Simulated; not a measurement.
# VPt3: trial inputs, part 3 of 3

Aim: change settings of a sound input for VPt3 at random, sound and unsound, see how each run ends, and step back from each failure until it runs.

DFT PBE, scalar-relativistic, plane waves, PAW for the reference; the trials change it, as their inputs show.

These settings were drawn at random to show what each does; none of the numbers is a converged property of the crystal.

The input of step 2, to which the differences refer:

```yaml
crystal:
  lattice:
    - [3.87, 0.0, 0.0]
    - [0.0, 3.87, 0.0]
    - [0.0, 0.0, 3.87]
  atoms:
    - { symbol: V, position: [0.0, 0.0, 0.0], spin: 2.0 }
    - { symbol: Pt, position: [0.0, 0.5, 0.5] }
    - { symbol: Pt, position: [0.5, 0.0, 0.5] }
    - { symbol: Pt, position: [0.5, 0.5, 0.0] }
basis:
  ecutwfc: 420
kpoints:
  mp_grid: { grid: [4, 4, 4] }
hamiltonian:
  xc: pbe
scf:
  occupations: { method: gaussian, width: 0.1 }
  lower_state_search: "off"
output:
  forces: true
  stress: true
  eigenvalues: true
  populations: true
magnetization:
  spin_polarized: true
```

### Step 8. Trial 4

input.yaml: that of step 2 with these lines changed.

```diff
@@ -6,3 +6,3 @@
   atoms:
-    - { symbol: V, position: [0.0, 0.0, 0.0], spin: 2.0 }
+    - { symbol: V, position: [0.0, 0.0, 0.0], spin: 1.53 }
     - { symbol: Pt, position: [0.0, 0.5, 0.5] }
@@ -11,5 +11,5 @@
 basis:
-  ecutwfc: 420
+  ecutwfc: 510
 kpoints:
-  mp_grid: { grid: [4, 4, 4] }
+  mp_grid: { grid: [2, 2, 2], shift: [0.5, 0.5, 0] }
 hamiltonian:
@@ -19,2 +19,3 @@
   lower_state_search: "off"
+  convergence: { dr2_threshold: "1e-13 eV" }
 output:
```

The run is started by

```sh
$ dft run input.yaml --threads 1 --pin off --max-ram 1331MiB --backend cpu --events-out ev --progress --plain --runs-dir out
```

The program printed:

```text
Warning: crystal.symmetry: narrowed to the stabiliser of the k-point mesh — unitary ops 48 → 16; excluded 32 operations that carry a point of the 2×2×2 mesh (shift [0.5, 0.5, 0]) off the mesh (the run samples exactly the mesh kpoints.mp_grid names, as under crystal.symmetry.detect: false, and its converged state has the mesh's symmetry, not the crystal's; ε∞, the Born charges and the force constants of a linear response (`dielectric:` by the response, `phonons.method: dfpt`) are averaged over those of the crystal's operations that the state keeps within a tolerance, where `mesh_tensors`, `unaveraged_element` or `gamma_mean_max_change_ev_ang2` stands beside them; a row that `dielectric.field_direction` solves alone is averaged likewise, with nothing beside; a Γ-centred mesh of equal divisions is mapped onto itself by every operation and keeps the whole group, as does a half-shifted one under kpoints.further_shifts: images)
Warning: RAYON_NUM_THREADS=1 ignored (pool sized by the plan → 1); use --threads N
Engine: dft, x86_64-unknown-linux-gnu
Pseudopotentials: kind: paw
Pseudopotential: V, paw, valence charge 13, recommended cutoff 420 eV (normal), V.paw
Pseudopotential: Pt, paw, valence charge 18, recommended cutoff 420 eV (normal), Pt.paw
Functional definition: PBE
  parameter kappa = 0.804
  parameter beta = 0.06672455060314922
  exchange = pbe_x(kappa = kappa, mu = beta*pi^2/3)
  correlation = pbe_c(beta = beta)
Crystal: 4 atoms, lattice volume = 57.961 Å³
Basis set: ecut = 510 eV, 1503 PW (Γ), exchange–correlation on 60×60×60 points (8 copies of the dense FFT grid, shifted against one another)
Bands: 42, of which v1, the nominal top of the filled ones, is band 34 counted from 1 (33 counted from 0)
Symmetry: 16 space group operations
k-points: 2 of 8
Non-local potential: V, projectors of the file, l = 0: 3, l = 1: 2, l = 2: 3, l = 3: 1
Non-local potential: Pt, projectors of the file, l = 0: 3, l = 1: 2, l = 2: 2, l = 3: 1
PAW form: soft (Blöchl's): semilocal exchange-correlation on the pseudo side does not see the compensation charge
PAW one-centre angular grid: V, 590 points (default); XC on 64 Gauss nodes
PAW one-centre angular grid: Pt, 590 points (default); XC on 64 Gauss nodes
Initial density: superposition of atomic densities (chi_scale 0.1, normalization cell, long waves kept (reshape's long-wave potential 0.00 eV rms))
Starting moments: Σ|m| = 1.53 μB on 1 of 4 sites
Initial wavefunctions: pseudopotential atomic-orbital guess
Functional: x = pbe(κ = 0.804, μ = 0.2195149727645171), c = pbe(β = 0.06672455060314922)
SCF iter   1: F=—  HF=-40493.151339 eV  |F-HF|=—  |Δ(HF+E_count)|=         —  Δρ=2.21e-1 (↑1.84e-1 ↓2.21e-1)  dr2=1.64e2  dr2_m=2.32e-1  M=1.761 μB ∫|m|=1.772 μB  β_m=0.30  ethr=3.10e-3  ⟨swp⟩=5.2  Hψ=515  notcnv=0
preconditioner: auto → Kerker (q_TF=auto, 2.795 Å⁻¹)  [metal: Δε(μ)=0.076 eV  Ē_g=6.842 eV  σ=0.100 eV  W_gap=0.40  n_scr=18 (ndim 8)  ℏωp=28.9 eV  f_vac=0.000  D(μ)=12.89/eV (n_scr^D=250)]
spin=Collinear: Kerker preconditioning applied to the charge; magnetization (m = ρ↑ − ρ↓) channel mixes plain (no charge-response kernel on spin).
SCF iter   2: F=—  HF=-40487.361731 eV  |F-HF|=—  |Δ(HF+E_count)|=    5.79e0  Δρ=1.43e-1 (↑1.43e-1 ↓6.22e-2)  dr2=2.67e1  dr2_m=9.71e-1  M=0.559 μB ∫|m|=0.596 μB  β_m=0.30  ethr=3.10e-3  ⟨swp⟩=4.0  Hψ=384  notcnv=0  defer=7
preconditioner: auto → Resta (q_TF=auto, 2.795 Å⁻¹)  ε∞=12.9  [insulator: Δε(μ)=0.434 eV  Ē_g=8.356 eV  σ=0.100 eV  W_gap=0.50  n_scr=18 (ndim 8)  ℏωp=28.9 eV  f_vac=0.000  D(μ)=6.57/eV (n_scr^D=80)  ε∞_Penn≈12.9]
spin=Collinear: Resta preconditioning applied to the charge; magnetization (m = ρ↑ − ρ↓) channel mixes plain (no charge-response kernel on spin).
SCF iter   3: F=—  HF=-40483.999143 eV  |F-HF|=—  |Δ(HF+E_count)|=    3.36e0  Δρ=6.73e-2 (↑6.73e-2 ↓4.01e-2)  dr2=6.49e0  dr2_m=1.33e-1  M=0.999 μB ∫|m|=1.063 μB  β_m=0.30  ethr=3.10e-3  ⟨swp⟩=2.8  Hψ=327  notcnv=0  defer=4
SCF iter   4: F=—  HF=-40486.233346 eV  |F-HF|=—  |Δ(HF+E_count)|=    2.23e0  Δρ=1.67e-1 (↑1.67e-1 ↓1.50e-1)  dr2=8.72e1  dr2_m=9.38e-2  M=1.464 μB ∫|m|=1.532 μB  β_m=1.00  ethr=3.10e-3  ⟨swp⟩=3.8  Hψ=405  notcnv=0  defer=4
SCF iter   5: F=—  HF=-40483.276314 eV  |F-HF|=—  |Δ(HF+E_count)|=    2.96e0  Δρ=4.05e-2 (↑4.05e-2 ↓3.18e-2)  dr2=3.98e0  dr2_m=6.48e-2  M=1.000 μB ∫|m|=1.085 μB  β_m=0.30  ethr=3.10e-3  ⟨swp⟩=3.0  Hψ=355  notcnv=0  defer=3
SCF iter   6: F=—  HF=-40482.945047 eV  |F-HF|=—  |Δ(HF+E_count)|=   3.31e-1  Δρ=1.21e-2 (↑1.16e-2 ↓1.21e-2)  dr2=2.02e-1  dr2_m=3.48e-2  M=1.000 μB ∫|m|=1.167 μB  β_m=1.00  ethr=3.10e-3  ⟨swp⟩=2.0  Hψ=214  notcnv=0  defer=6
SCF iter   7: F=—  HF=-40482.970861 eV  |F-HF|=—  |Δ(HF+E_count)|=   2.58e-2  Δρ=1.13e-2 (↑1.13e-2 ↓2.19e-3)  dr2=7.21e-2  dr2_m=1.82e-2  M=1.000 μB ∫|m|=1.318 μB  β_m=1.00  ethr=3.01e-4  ⟨swp⟩=2.0  Hψ=224  notcnv=0  defer=6
SCF iter   8: F=—  HF=-40482.980938 eV  |F-HF|=—  |Δ(HF+E_count)|=   1.01e-2  Δρ=5.94e-3 (↑5.94e-3 ↓1.51e-3)  dr2=2.85e-2  dr2_m=2.93e-3  M=1.000 μB ∫|m|=1.373 μB  β_m=1.00  ethr=1.08e-4  ⟨swp⟩=2.0  Hψ=237  notcnv=0  defer=6
SCF iter   9: F=—  HF=-40482.988206 eV  |F-HF|=—  |Δ(HF+E_count)|=   7.27e-3  Δρ=2.73e-3 (↑2.73e-3 ↓1.32e-3)  dr2=6.55e-3  dr2_m=6.19e-4  M=1.000 μB ∫|m|=1.364 μB  β_m=0.30  ethr=4.25e-5  ⟨swp⟩=2.0  Hψ=189  notcnv=0  defer=6
Mixer restart at iter 9: flushing history
spin-set hold released at iteration 9 (site moments contracting): the magnetisation degrees of freedom join the quasi-Newton model from the next iteration; the mixer history was flushed
[... 6 lines left out ...]
SCF iter  16: F=—  HF=-40483.005620 eV  |F-HF|=—  |Δ(HF+E_count)|=   9.31e-6  Δρ=5.97e-5 (↑5.97e-5 ↓1.11e-5)  dr2=1.19e-6  dr2_m=5.21e-7  M=1.000 μB ∫|m|=1.426 μB  β_m=0.86  ethr=1.11e-8  ⟨swp⟩=2.0  Hψ=280  notcnv=0  defer=6
SCF iter  17: F=—  HF=-40483.005602 eV  |F-HF|=—  |Δ(HF+E_count)|=   1.85e-5  Δρ=1.30e-5 (↑1.30e-5 ↓5.92e-6)  dr2=4.17e-8  dr2_m=3.07e-8  M=1.000 μB ∫|m|=1.427 μB  β_m=0.93  ethr=1.78e-9  ⟨swp⟩=2.0  Hψ=284  notcnv=0  defer=6
SCF iter  18: F=—  HF=-40483.005602 eV  |F-HF|=—  |Δ(HF+E_count)|=   5.59e-8  Δρ=4.28e-6 (↑4.28e-6 ↓1.16e-6)  dr2=1.39e-8  dr2_m=2.45e-9  M=1.000 μB ∫|m|=1.428 μB  β_m=0.96  ethr=6.23e-11  ⟨swp⟩=2.0  Hψ=282  notcnv=0  defer=6
SCF iter  19: F=—  HF=-40483.005602 eV  |F-HF|=—  |Δ(HF+E_count)|=  2.11e-10  Δρ=5.65e-7 (↑5.44e-7 ↓5.65e-7)  dr2=5.75e-10  dr2_m=7.71e-11  M=1.000 μB ∫|m|=1.428 μB  β_m=0.98  ethr=2.08e-11  ⟨swp⟩=2.0  Hψ=258  notcnv=0  defer=6
SCF iter  20: F=—  HF=-40483.005602 eV  |F-HF|=—  |Δ(HF+E_count)|=  9.46e-11  Δρ=4.55e-7 (↑4.55e-7 ↓1.65e-7)  dr2=7.96e-11  dr2_m=2.86e-11  M=1.000 μB ∫|m|=1.428 μB  β_m=0.91  ethr=8.58e-13 (applied; sched 1.00e-12)  ⟨swp⟩=2.0  Hψ=241  notcnv=0  defer=6
SCF iter  21: F=—  HF=-40483.005602 eV  |F-HF|=—  |Δ(HF+E_count)|=  2.18e-11  Δρ=6.60e-8 (↑6.60e-8 ↓4.66e-8)  dr2=3.16e-12  dr2_m=5.72e-13  M=1.000 μB ∫|m|=1.428 μB  β_m=0.95  ethr=1.19e-13 (applied; sched 1.00e-12)  ⟨swp⟩=2.0  Hψ=281  notcnv=0  defer=9
SCF iter  22: F=—  HF=-40483.005602 eV  |F-HF|=—  |Δ(HF+E_count)|=  9.46e-11  Δρ=5.18e-8 (↑5.18e-8 ↓2.46e-8)  dr2=5.02e-12  dr2_m=1.16e-13  M=1.000 μB ∫|m|=1.428 μB  β_m=0.95  ethr=4.72e-15 (applied; sched 1.00e-12)  ⟨swp⟩=2.0  Hψ=280  notcnv=0  defer=9
SCF iter  23: F=—  HF=-40483.005602 eV  |F-HF|=—  |Δ(HF+E_count)|=  1.46e-11  Δρ=2.32e-8 (↑2.32e-8 ↓6.98e-9)  dr2=3.75e-13  dr2_m=5.91e-14  M=1.000 μB ∫|m|=1.428 μB  β_m=0.98  ethr=7.49e-15 (applied; sched 1.00e-12)  ⟨swp⟩=1.5  Hψ=162  notcnv=0  defer=9
SCF iter  24: F=—  HF=-40483.005602 eV  |F-HF|=—  |Δ(HF+E_count)|=  7.28e-12  Δρ=1.23e-8 (↑1.23e-8 ↓6.91e-9)  dr2=2.61e-13  dr2_m=8.52e-15  M=1.000 μB ∫|m|=1.428 μB  β_m=0.99  ethr=1.00e-12  ⟨swp⟩=8.5  Hψ=548  notcnv=0
SCF iter  25: F=-40483.005602 eV  HF=-40483.005602 eV  |F-HF|=7.28e-12  |Δ(HF+E_count)|=  7.28e-12  Δρ=2.86e-9 (↑2.75e-9 ↓2.86e-9)  dr2=2.42e-14  dr2_m=6.38e-16  M=1.000 μB ∫|m|=1.428 μB  ethr=1.00e-12  ⟨swp⟩=2.0  Hψ=450  notcnv=0
SCF 1 converged in 25 iterations: F = -40483.005602 eV  dr2 = 2.42e-14
SCF converged after 25 iterations
Magnetization: 1.0000 μB (34.0000 up, 33.0000 down)
Absolute magnetization: 1.4323 μB (∫|ρ↑−ρ↓|, with the PAW one-centre terms)
Spin contamination: 0.0614 ħ² per cell (⟨S²⟩ above its minimum at these occupations)
Per-site moments (μB) at R_I (Å): [(1.0751073667452888, 1.1288075878166748), (-0.010395663052522023, 1.1288075878166748), (-0.010395663052521546, 1.1288075878166748), (-0.11571533499730974, 1.1288075878166748)]
Free energy (F): -40483.005602 eV
Harris-Foulkes:  -40483.005602 eV  (|F-HF|=7.28e-12)
Internal energy: -40482.975734 eV  (E = F + TS)
E sigma→0 (E₀):  -40482.990668 eV
Entropy (-TS):   -0.029868 eV (-7.467 meV/atom)
Fermi energy:    22.717194 eV
--- Per-component energies (eV) ---
  E_band       = -526.449604
  E_kinetic    = 2253.655793
  E_local      = -5296.498903  (includes V_loc(G=0)·N_el)
  E_nonlocal   = 551.297767
  E_hartree    = 2053.232237
  E_xc         = -919.115172
  E_vxc        = -1078.340234  (∫ρ·V_xc dr)
  E_paw        = -29474.365105  (= ΣΔE_a)
  E_vpaw       = -1063.029023  (= ΣTr[D̂ρ^β])
  E_aug_tail   = 0.000522  (compensation charges beyond the density's cutoff)
  E_ewald      = -9651.182873
  E_smearing   = -0.029868  (= −TS)
  E_closure    = 0.000000  (closes the sum)
  Σ components = -40483.005602   (vs F -40483.005602, Δ=0.00e0)
--- Forces (eV/Å), atoms counted from 1 ---
  atom   1  V     -0.00000000     0.00000000     0.00000000
  atom   2  Pt     0.00000000     0.00000000     0.00000000
  atom   3  Pt     0.00000000     0.00000000     0.00000000
  atom   4  Pt     0.00000000     0.00000000     0.00000000
  max |Σ_I F_I| component: 6.00e-29 eV/Å
--- Stress (GPa, compression-positive) ---
        7.346862       0.000000       0.000000
        0.000000       7.346862       0.000000
        0.000000       0.000000      20.487048
  P = ⅓ Tr σ = 11.7269 GPa (117.269 kbar)
--- Band table (eV) ---
  k-point 0 ↑: bands = ["-76.1898", "-76.1756", "-75.9117", "-42.8544", "-30.5890", "-30.4527", "-30.4467", "-30.4415", "-30.3768", "-30.3057", "-30.1627", "-30.1429", "-29.9967", "-16.7844", "-16.6266", "-16.6218", "14.0485", "16.2882", "16.4874", "16.5568", "16.7148", "17.0627", "17.1460", "18.3793", "18.9472", "19.3766", "19.7810", "20.2052", "20.3739", "20.5073", "21.3596", "21.7117", "22.2389", "22.3798", "22.6995", "23.0720", "23.3887", "24.7421", "25.2307", "29.0459", "29.3281", "32.6666"]
  k-point 1 ↑: bands = ["-76.1892", "-76.1756", "-75.9123", "-42.8540", "-30.5950", "-30.4721", "-30.4541", "-30.4322", "-30.4197", "-30.2803", "-30.1422", "-30.1378", "-29.9909", "-16.7922", "-16.6254", "-16.6207", "15.3812", "16.0338", "16.5650", "16.8944", "17.4124", "18.0610", "18.0762", "18.5452", "18.7980", "18.9567", "19.5001", "19.5304", "19.9244", "19.9974", "20.0638", "21.0034", "22.2972", "22.7419", "22.8431", "22.9620", "23.1842", "23.3305", "26.9755", "27.0997", "28.1355", "29.4204"]
  k-point 0 ↓: bands = ["-76.1917", "-76.1773", "-75.9711", "-41.7466", "-30.5910", "-30.4628", "-30.4563", "-30.4508", "-30.3874", "-30.3162", "-30.2342", "-30.2004", "-30.0553", "-15.5985", "-15.5820", "-15.5771", "14.0872", "16.3118", "16.6089", "16.6228", "16.6889", "17.0547", "17.2368", "18.3841", "18.9615", "19.4174", "19.8018", "20.2501", "20.4046", "20.6964", "21.3505", "21.8427", "22.1961", "23.4964", "23.5394", "23.6961", "23.8704", "24.8645", "25.8177", "29.1687", "29.4577", "32.8924"]
  k-point 1 ↓: bands = ["-76.1909", "-76.1773", "-75.9719", "-41.7462", "-30.5982", "-30.4767", "-30.4741", "-30.4572", "-30.4170", "-30.2825", "-30.2080", "-30.2013", "-30.0491", "-15.6070", "-15.5807", "-15.5759", "15.4024", "16.0722", "16.5812", "16.9027", "17.4579", "18.0717", "18.0857", "18.5362", "18.8289", "18.9444", "19.5603", "19.6206", "19.9984", "20.1875", "20.1881", "21.3132", "22.2925", "23.1851", "23.5678", "23.5896", "23.6742", "24.2616", "27.1415", "27.3849", "28.2325", "29.6287"]
--- Löwdin populations: 4 sites ---
  site symbol       q [e]    m [muB]
     0      V     12.6884     1.1829
     1     Pt     17.8763    -0.0249
     2     Pt     17.8763    -0.0249
     3     Pt     17.9867    -0.1322
  spilling = 0.008541 (of n_electrons = 67.000000)
```

It took 5.2 s on 1 thread of an x86-64 CPU, shared host; peak memory 0.34 GiB.

The run converges in 25 SCF iterations on 2 irreducible k-points: energy 43.1 meV per atom above the reference, pressure 11.73 GPa, no gap on the mesh, cell moment 1.00 μB. It warns that the mesh lowers the symmetry.

### Step 9. The trials side by side

What follows sums up all 3 parts.

| trial | keys drawn | first outcome | set back | last run, energy against the reference (per atom) | its CPU time |
| --- | --- | --- | --- | --- | --- |
| 1 | the band count, the dispersion correction, the functional | converged | none | n/a | 12 s |
| 2 | the band count, the outputs asked | converged | none | 0.00 meV | 9.1 s |
| 3 | the wavefunction cutoff, the occupations, the task | refused | the task, the occupations | 36.5 meV | 6.4 s |
| 4 | the wavefunction cutoff, the SCF limits, the k-points | converged | none | 43.1 meV | 5.1 s |

Of the 4 drawn inputs in this table 3 converged at once. Energies (at zero smearing) are compared only where functional, U, dispersion, potentials, charge, fields and number of atoms are the reference's. Settings here are deliberately varied, not converged.
